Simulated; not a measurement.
# NbTe2: lattice vibrations and screening, part 2 of 3

This session takes NbTe2 and sets out to tighten the relaxation for response calculations, get the zone-centre modes and read the electric field gradients at the nuclei.

DFT PBE+D3(BJ), scalar-relativistic, plane waves, PAW.

### 3 Linear response at Γ

Input file input.yaml:

```yaml
crystal:
  lattice:
    - [7.2122250257, -1.8014624522, 0.0632159716]
    - [7.2122250257, 1.8014624522, 0.0632159716]
    - [-3.1249440416, 0.0, 8.651922041]
  atoms:
    - { symbol: Nb, position: [0.3627971667, 0.3627971667, 0.7113159609] }
    - { symbol: Nb, position: [0.6372028333, 0.6372028333, 0.2886840391] }
    - { symbol: Nb, position: [0.0, 0.0, 0.0] }
    - { symbol: Te, position: [0.701689146, 0.701689146, 0.6217056037] }
    - { symbol: Te, position: [0.298310854, 0.298310854, 0.3782943963] }
    - { symbol: Te, position: [-0.0002127115, -0.0002127115, 0.3117967143] }
    - { symbol: Te, position: [1.0002127115, 1.0002127115, 0.6882032857] }
    - { symbol: Te, position: [0.3481958756, 0.3481958756, 0.9938355831] }
    - { symbol: Te, position: [0.6518041244, 0.6518041244, 0.0061644169] }
basis:
  ecutwfc: 420
kpoints:
  mp_grid: { grid: [10, 10, 4] }
hamiltonian:
  xc: pbe
  dispersion: d3bj
scf:
  occupations: { method: fermi_dirac, width: 0.15 }
output:
  eigenvalues: true
phonons:
  method: dfpt
  eigenvectors: true
```

Run with:

```
$ dft run input.yaml --threads 8 --pin off --max-ram 22528MiB --backend cpu --events-out ev --progress --plain --runs-dir out
```

What it wrote:

```text
Warning: RAYON_NUM_THREADS=8 ignored (pool sized by the plan → 8); use --threads N
band count auto-derived: 83 (N_el = 135.0; filled up to band 68; 81 by the electrons, moments and atoms)
zone centre: on kpoints.mp_grid the ground state, and the responses unless they are solved on pairs of k-points, stand on 117 of the mesh's 400 k-points, reduced under 2 symmetry operations, with k and −k counted as one. Each operation leaves every solved displacement unchanged or reverses it
Engine: dft, aarch64-unknown-linux-gnu
Pseudopotentials: kind: paw
Pseudopotential: Nb, paw, valence charge 13, recommended cutoff 420 eV (normal), Nb.paw
Pseudopotential: Te, paw, valence charge 16, recommended cutoff 420 eV (normal), Te.paw
Functional definition: PBE
  parameter kappa = 0.804
  parameter beta = 0.06672455060314922
  exchange = pbe_x(kappa = kappa, mu = beta*pi^2/3)
  correlation = pbe_c(beta = beta)
Crystal: 9 atoms, lattice volume = 225.533 Å³
Basis set: ecut = 420 eV, 4401 PW (Γ), exchange–correlation on 100×100×128 points (8 copies of the dense FFT grid, shifted against one another)
Bands: 83, of which v1, the nominal top of the filled ones, is band 68 counted from 1 (67 counted from 0)
Symmetry: 4 space group operations
k-points: 117 of 400 (irreducible under 2 space group operations, time reversal used)
Non-local potential: Nb, projectors of the file, l = 0: 3, l = 1: 2, l = 2: 2, l = 3: 1
Non-local potential: Te, projectors of the file, l = 0: 2, l = 1: 2, l = 2: 2, l = 3: 2
PAW form: soft (Blöchl's): semilocal exchange-correlation on the pseudo side does not see the compensation charge
PAW one-centre angular grid: Nb, 590 points (default); XC on 64 Gauss nodes
PAW one-centre angular grid: Te, 590 points (default); XC on 64 Gauss nodes
Initial density: superposition of atomic densities (neutral atoms: chi_scale 0, normalization atom), corrected by the library's trained network
Initial wavefunctions: pseudopotential atomic-orbital guess
Functional: x = pbe(κ = 0.804, μ = 0.2195149727645171), c = pbe(β = 0.06672455060314922)
SCF iter   1: F=—  HF=-55545.771938 eV  |F-HF|=—  |Δ(HF+E_count)|=         —  Δρ=4.40e-3  dr2=4.62e-2  ethr=1.77e-3  ⟨swp⟩=6.8  Hψ=39484  notcnv=0
preconditioner: auto → Kerker (q_TF=auto, 2.505 Å⁻¹)  [metal: Δε(μ)=0.002 eV  Ē_g=7.412 eV  σ=0.150 eV  W_gap=0.00  n_scr=64 (ndim 8)  ℏωp=17.7 eV  f_vac=0.005  D(μ)=3.74/eV (n_scr^D=12)]
SCF iter   2: F=—  HF=-55545.769592 eV  |F-HF|=—  |Δ(HF+E_count)|=   2.35e-3  Δρ=2.60e-3  dr2=1.72e-2  ethr=3.42e-5  ⟨swp⟩=1.9  Hψ=12086  notcnv=0
SCF iter   3: F=—  HF=-55545.768672 eV  |F-HF|=—  |Δ(HF+E_count)|=   9.20e-4  Δρ=3.62e-4  dr2=8.21e-4  ethr=1.27e-5  ⟨swp⟩=2.0  Hψ=12028  notcnv=0
SCF iter   4: F=—  HF=-55545.768619 eV  |F-HF|=—  |Δ(HF+E_count)|=   5.30e-5  Δρ=1.71e-4  dr2=2.00e-4  ethr=6.08e-7  ⟨swp⟩=2.5  Hψ=16887  notcnv=0
SCF iter   5: F=—  HF=-55545.768585 eV  |F-HF|=—  |Δ(HF+E_count)|=   3.35e-5  Δρ=5.23e-5  dr2=1.91e-5  ethr=1.48e-7  ⟨swp⟩=2.0  Hψ=12439  notcnv=0
SCF iter   6: F=—  HF=-55545.768583 eV  |F-HF|=—  |Δ(HF+E_count)|=   2.18e-6  Δρ=1.82e-5  dr2=1.64e-6  ethr=1.41e-8  ⟨swp⟩=2.0  Hψ=12415  notcnv=0
SCF iter   7: F=—  HF=-55545.768653 eV  |F-HF|=—  |Δ(HF+E_count)|=   7.06e-5  Δρ=5.92e-6  dr2=1.54e-7  ethr=1.22e-9  ⟨swp⟩=2.0  Hψ=12717  notcnv=0
SCF iter   8: F=—  HF=-55545.768654 eV  |F-HF|=—  |Δ(HF+E_count)|=   6.34e-8  Δρ=1.96e-6  dr2=1.49e-8  ethr=1.14e-10  ⟨swp⟩=2.0  Hψ=12839  notcnv=0
SCF iter   9: F=—  HF=-55545.768654 eV  |F-HF|=—  |Δ(HF+E_count)|=   3.25e-9  Δρ=6.55e-7  dr2=1.98e-9  ethr=1.10e-11  ⟨swp⟩=2.9  Hψ=19906  notcnv=0
SCF iter  10: F=—  HF=-55545.768654 eV  |F-HF|=—  |Δ(HF+E_count)|=  2.33e-10  Δρ=2.15e-7  dr2=2.98e-10  ethr=1.47e-12  ⟨swp⟩=3.0  Hψ=19280  notcnv=0
SCF iter  11: F=—  HF=-55545.768654 eV  |F-HF|=—  |Δ(HF+E_count)|=    0.00e0  Δρ=6.33e-8  dr2=3.18e-11  ethr=1.00e-12  ⟨swp⟩=1.0  Hψ=9710  notcnv=0
SCF iter  12: F=-55545.768654 eV  HF=-55545.768654 eV  |F-HF|=0.00e0  |Δ(HF+E_count)|=    0.00e0  Δρ=2.47e-8  dr2=3.07e-12  ethr=1.00e-12  ⟨swp⟩=6.6  Hψ=37945  notcnv=0
SCF 1 converged in 12 iterations: F = -55545.768654 eV  dr2 = 3.07e-12
DFPT response loops at Γ: preconditioner auto → Kerker (q_TF=auto, 2.505 Å⁻¹) (partly filled bands, converged f_vac=0.005); β = 1.00, the filter's whole step (`scf.mixing.beta` (0.50) is not read by the response loops under this deck's `scf.mixing.preconditioner`; to damp them name `kerker` or `kerker_dos`, under which they read `scf.mixing.beta`, and type it under 1.00, their step now; both keys bind the ground state too); Broyden in place of MSR1
SCF converged after 12 iterations
Free energy (F): -55545.768654 eV
Harris-Foulkes:  -55545.768654 eV  (|F-HF|=0.00e0)
Internal energy: -55545.484459 eV  (E = F + TS)
E sigma→0 (E₀):  -55545.626556 eV
Entropy (-TS):   -0.284194 eV (-31.577 meV/atom)
Fermi energy:    12.741154 eV
--- Per-component energies (eV) ---
  E_band       = -1619.758143
  E_kinetic    = 2271.539855
  E_local      = -9226.149405  (includes V_loc(G=0)·N_el)
  E_nonlocal   = -1500.194599
  E_hartree    = 5353.894801
  E_xc         = -1275.354308
  E_vxc        = -1268.133636  (∫ρ·V_xc dr)
  E_paw        = -37196.251923  (= ΣΔE_a)
  E_vpaw       = -2604.608818  (= ΣTr[D̂ρ^β])
  E_aug_tail   = -0.001142  (compensation charges beyond the density's cutoff)
  E_ewald      = -13967.885053
  E_disp       = -5.082686  (pairwise vdW)
  E_smearing   = -0.284194  (= −TS)
  E_closure    = 0.000000  (closes the sum)
  Σ components = -55545.768654   (vs F -55545.768654, Δ=0.00e0)
--- Band table (eV; the first three rows and the last of 117) ---
  k-point 0: bands = ["-42.3246", "-42.3130", "-42.2937", "-24.1616", "-24.1511", "-24.1496", "-24.1474", "-24.0997", "-24.0989", "-24.0963", "-24.0903", "-24.0887", "-24.0886", "-24.0847", "-24.0843", "-24.0734", "-24.0714", "-24.0580", "-24.0552", "-24.0492", "-24.0487", "-24.0288", "-24.0279", "-24.0043", "-24.0014", "-24.0014", "-23.9935", "-23.9762", "-23.9736", "-23.9591", "-23.9554", "-23.9496", "-23.9439", "-18.5367", "-18.4464", "-18.4419", "-18.4410", "-18.4014", "-18.3806", "-18.3600", "-18.3571", "-18.2289", "-0.3248", "0.8386", "1.0742", "1.5391", "1.6718", "2.0839", "6.7285", "7.7472", "7.8352", "8.0482", "8.5565", "9.2139", "10.2228", "10.3622", "10.7244", "10.7859", "11.0851", "11.4494", "11.6003", "11.6079", "12.0654", "12.1452", "12.2697", "12.4291", "12.6552", "13.0020", "13.5311", "13.5653", "13.6469", "14.5412", "14.6134", "14.8389", "15.2845", "15.3718", "15.6188", "15.7379", "15.9761", "16.1735", "16.4835", "17.0348", "17.5894"]
  k-point 1: bands = ["-42.3245", "-42.3131", "-42.2937", "-24.1616", "-24.1511", "-24.1496", "-24.1474", "-24.1018", "-24.0981", "-24.0947", "-24.0908", "-24.0888", "-24.0885", "-24.0846", "-24.0843", "-24.0734", "-24.0714", "-24.0585", "-24.0545", "-24.0493", "-24.0486", "-24.0288", "-24.0279", "-24.0043", "-24.0014", "-24.0013", "-23.9935", "-23.9762", "-23.9736", "-23.9591", "-23.9554", "-23.9496", "-23.9439", "-18.5408", "-18.4467", "-18.4429", "-18.4341", "-18.4006", "-18.3802", "-18.3604", "-18.3568", "-18.2313", "-0.2223", "0.4980", "1.2495", "1.4708", "1.8248", "2.0833", "6.9063", "7.3680", "7.6915", "8.0172", "9.0428", "9.4342", "9.9785", "10.3077", "10.7546", "10.8518", "11.0257", "11.3995", "11.5022", "11.7809", "11.9975", "12.0763", "12.1412", "12.5648", "12.6511", "12.8717", "13.3203", "13.6861", "13.7018", "14.4435", "14.5554", "14.7903", "15.2828", "15.3854", "15.6553", "15.8368", "16.0881", "16.1846", "16.5553", "16.9980", "17.6118"]
  k-point 2: bands = ["-42.3245", "-42.3132", "-42.2936", "-24.1616", "-24.1511", "-24.1496", "-24.1474", "-24.1029", "-24.0981", "-24.0924", "-24.0924", "-24.0888", "-24.0884", "-24.0844", "-24.0843", "-24.0733", "-24.0715", "-24.0589", "-24.0540", "-24.0493", "-24.0486", "-24.0288", "-24.0280", "-24.0043", "-24.0014", "-24.0013", "-23.9935", "-23.9762", "-23.9736", "-23.9591", "-23.9554", "-23.9496", "-23.9439", "-18.5446", "-18.4471", "-18.4427", "-18.4290", "-18.3998", "-18.3795", "-18.3608", "-18.3566", "-18.2338", "0.0223", "0.1273", "1.2588", "1.5230", "1.9051", "2.0886", "7.1458", "7.2287", "7.5762", "7.7618", "9.2386", "9.5828", "10.2644", "10.5055", "10.7545", "10.8052", "10.8826", "11.1096", "11.4460", "11.6944", "11.8806", "11.9748", "12.0886", "12.6647", "12.7137", "12.8757", "13.2078", "13.6668", "13.7557", "14.3960", "14.4564", "15.1318", "15.1594", "15.3545", "15.5084", "15.7111", "16.1996", "16.3932", "16.8049", "17.0435", "17.8222"]
  k-point 116: bands = ["-42.3246", "-42.3130", "-42.2937", "-24.1646", "-24.1515", "-24.1469", "-24.1467", "-24.1033", "-24.0970", "-24.0940", "-24.0932", "-24.0890", "-24.0882", "-24.0845", "-24.0825", "-24.0733", "-24.0714", "-24.0590", "-24.0540", "-24.0497", "-24.0491", "-24.0287", "-24.0280", "-24.0042", "-24.0013", "-24.0010", "-23.9929", "-23.9762", "-23.9736", "-23.9590", "-23.9553", "-23.9496", "-23.9439", "-18.5367", "-18.4464", "-18.4419", "-18.4411", "-18.4014", "-18.3805", "-18.3600", "-18.3571", "-18.2289", "0.3308", "0.4204", "0.9167", "1.0328", "1.8699", "1.9421", "7.7350", "8.4103", "8.5593", "8.8083", "8.9730", "9.0547", "9.1958", "9.5843", "10.0107", "10.5947", "10.8253", "10.9284", "11.0553", "11.2874", "11.8218", "11.8952", "12.1381", "12.2017", "12.9702", "12.9958", "13.1787", "13.3416", "13.4543", "14.0620", "14.1812", "14.8212", "15.1853", "15.6178", "16.4137", "16.7147", "16.7331", "16.7590", "17.8135", "17.8415", "18.5240"]
--- Phonons (Γ-DFPT): 15 representative perturbations + reference, on 117 of 400 k-points (Σ response iterations 57) ---
  k mesh reduced under 2 symmetry operations, with k and −k counted as one. Each operation leaves every solved displacement unchanged or reverses it
  ASR residual: 1.931e-3 → 0.000e0 eV/Å²; symmetrization residual: 2.733e-5 eV/Å²
  pairwise dispersion correction: d3bj (s6 = 1.0, s8 = 0.7875, a1 = 0.4289, a2_bohr = 4.4407), with the weights of each atom's references fixed at the reference crystal's, and the forces and stress that the weights' published response gives there kept as a pressure on the atom's counted neighbours (hamiltonian.dispersion)
  ASR residual per site (eV/Å²): 1.93e-3 1.93e-3 1.70e-3 2.11e-4 2.11e-4 1.18e-4 1.18e-4 1.48e-4 1.48e-4
  Γ frequencies (cm⁻¹): 0.00 0.00 0.00 58.63 66.10 70.18 72.31 86.27 89.62 105.79 111.08 111.37 114.39 122.23 134.40 145.61 153.31 161.79 167.87 177.63 178.82 178.89 214.25 223.36 227.12 257.26 268.26
  non-analytic LO–TO correction: not included (Born effective charges unavailable; polar crystals: no LO–TO splitting at Γ)
```

It took 26 min on 8 threads of Arm Neoverse N1, shared host; peak memory 6.6 GiB.

The optical modes at Γ, the three translations left out (i: imaginary):

| cm⁻¹ | meV | modes |
| --- | --- | --- |
| 59 | 7.3 | 1 |
| 66 | 8.2 | 1 |
| 70 | 8.7 | 1 |
| 72 | 9.0 | 1 |
| 86 | 10.7 | 1 |
| 90 | 11.1 | 1 |
| 106 | 13.1 | 1 |
| 111 | 13.8 | 1 |
| 111 | 13.8 | 1 |
| 114 | 14.2 | 1 |
| 122 | 15.2 | 1 |
| 134 | 16.7 | 1 |
| 146 | 18.1 | 1 |
| 153 | 19.0 | 1 |
| 162 | 20.1 | 1 |
| 168 | 20.8 | 1 |
| 178 | 22.0 | 1 |
| 179 | 22.2 | 1 |
| 179 | 22.2 | 1 |
| 214 | 26.6 | 1 |
| 223 | 27.7 | 1 |
| 227 | 28.2 | 1 |
| 257 | 31.9 | 1 |
| 268 | 33.3 | 1 |

Displacements in the lowest optical mode (59 cm⁻¹), eigenvector over the root of the mass, scaled so that the longest move is 1.

| atom | x | y | z |
| --- | --- | --- | --- |
| Nb1 | -0.82 | 0.00 | 0.24 |
| Nb2 | 0.82 | 0.00 | -0.24 |
| Nb3 | 0.00 | 0.00 | 0.00 |
| Te4 | -0.64 | 0.00 | -0.09 |
| Te5 | 0.64 | 0.00 | 0.09 |
| Te6 | 0.98 | 0.00 | 0.20 |
| Te7 | -0.98 | 0.00 | -0.20 |
| Te8 | -0.10 | 0.00 | 0.65 |
| Te9 | 0.10 | 0.00 | -0.65 |

Displacements in the highest mode (268 cm⁻¹), eigenvector over the root of the mass, scaled so that the longest move is 1.

| atom | x | y | z |
| --- | --- | --- | --- |
| Nb1 | 0.78 | 0.00 | -0.63 |
| Nb2 | 0.78 | 0.00 | -0.63 |
| Nb3 | 0.73 | 0.00 | -0.22 |
| Te4 | -0.09 | 0.00 | 0.06 |
| Te5 | -0.09 | 0.00 | 0.06 |
| Te6 | -0.37 | 0.00 | 0.13 |
| Te7 | -0.37 | 0.00 | 0.13 |
| Te8 | -0.38 | 0.00 | 0.35 |
| Te9 | -0.38 | 0.00 | 0.35 |

[end of part 2 of 3]
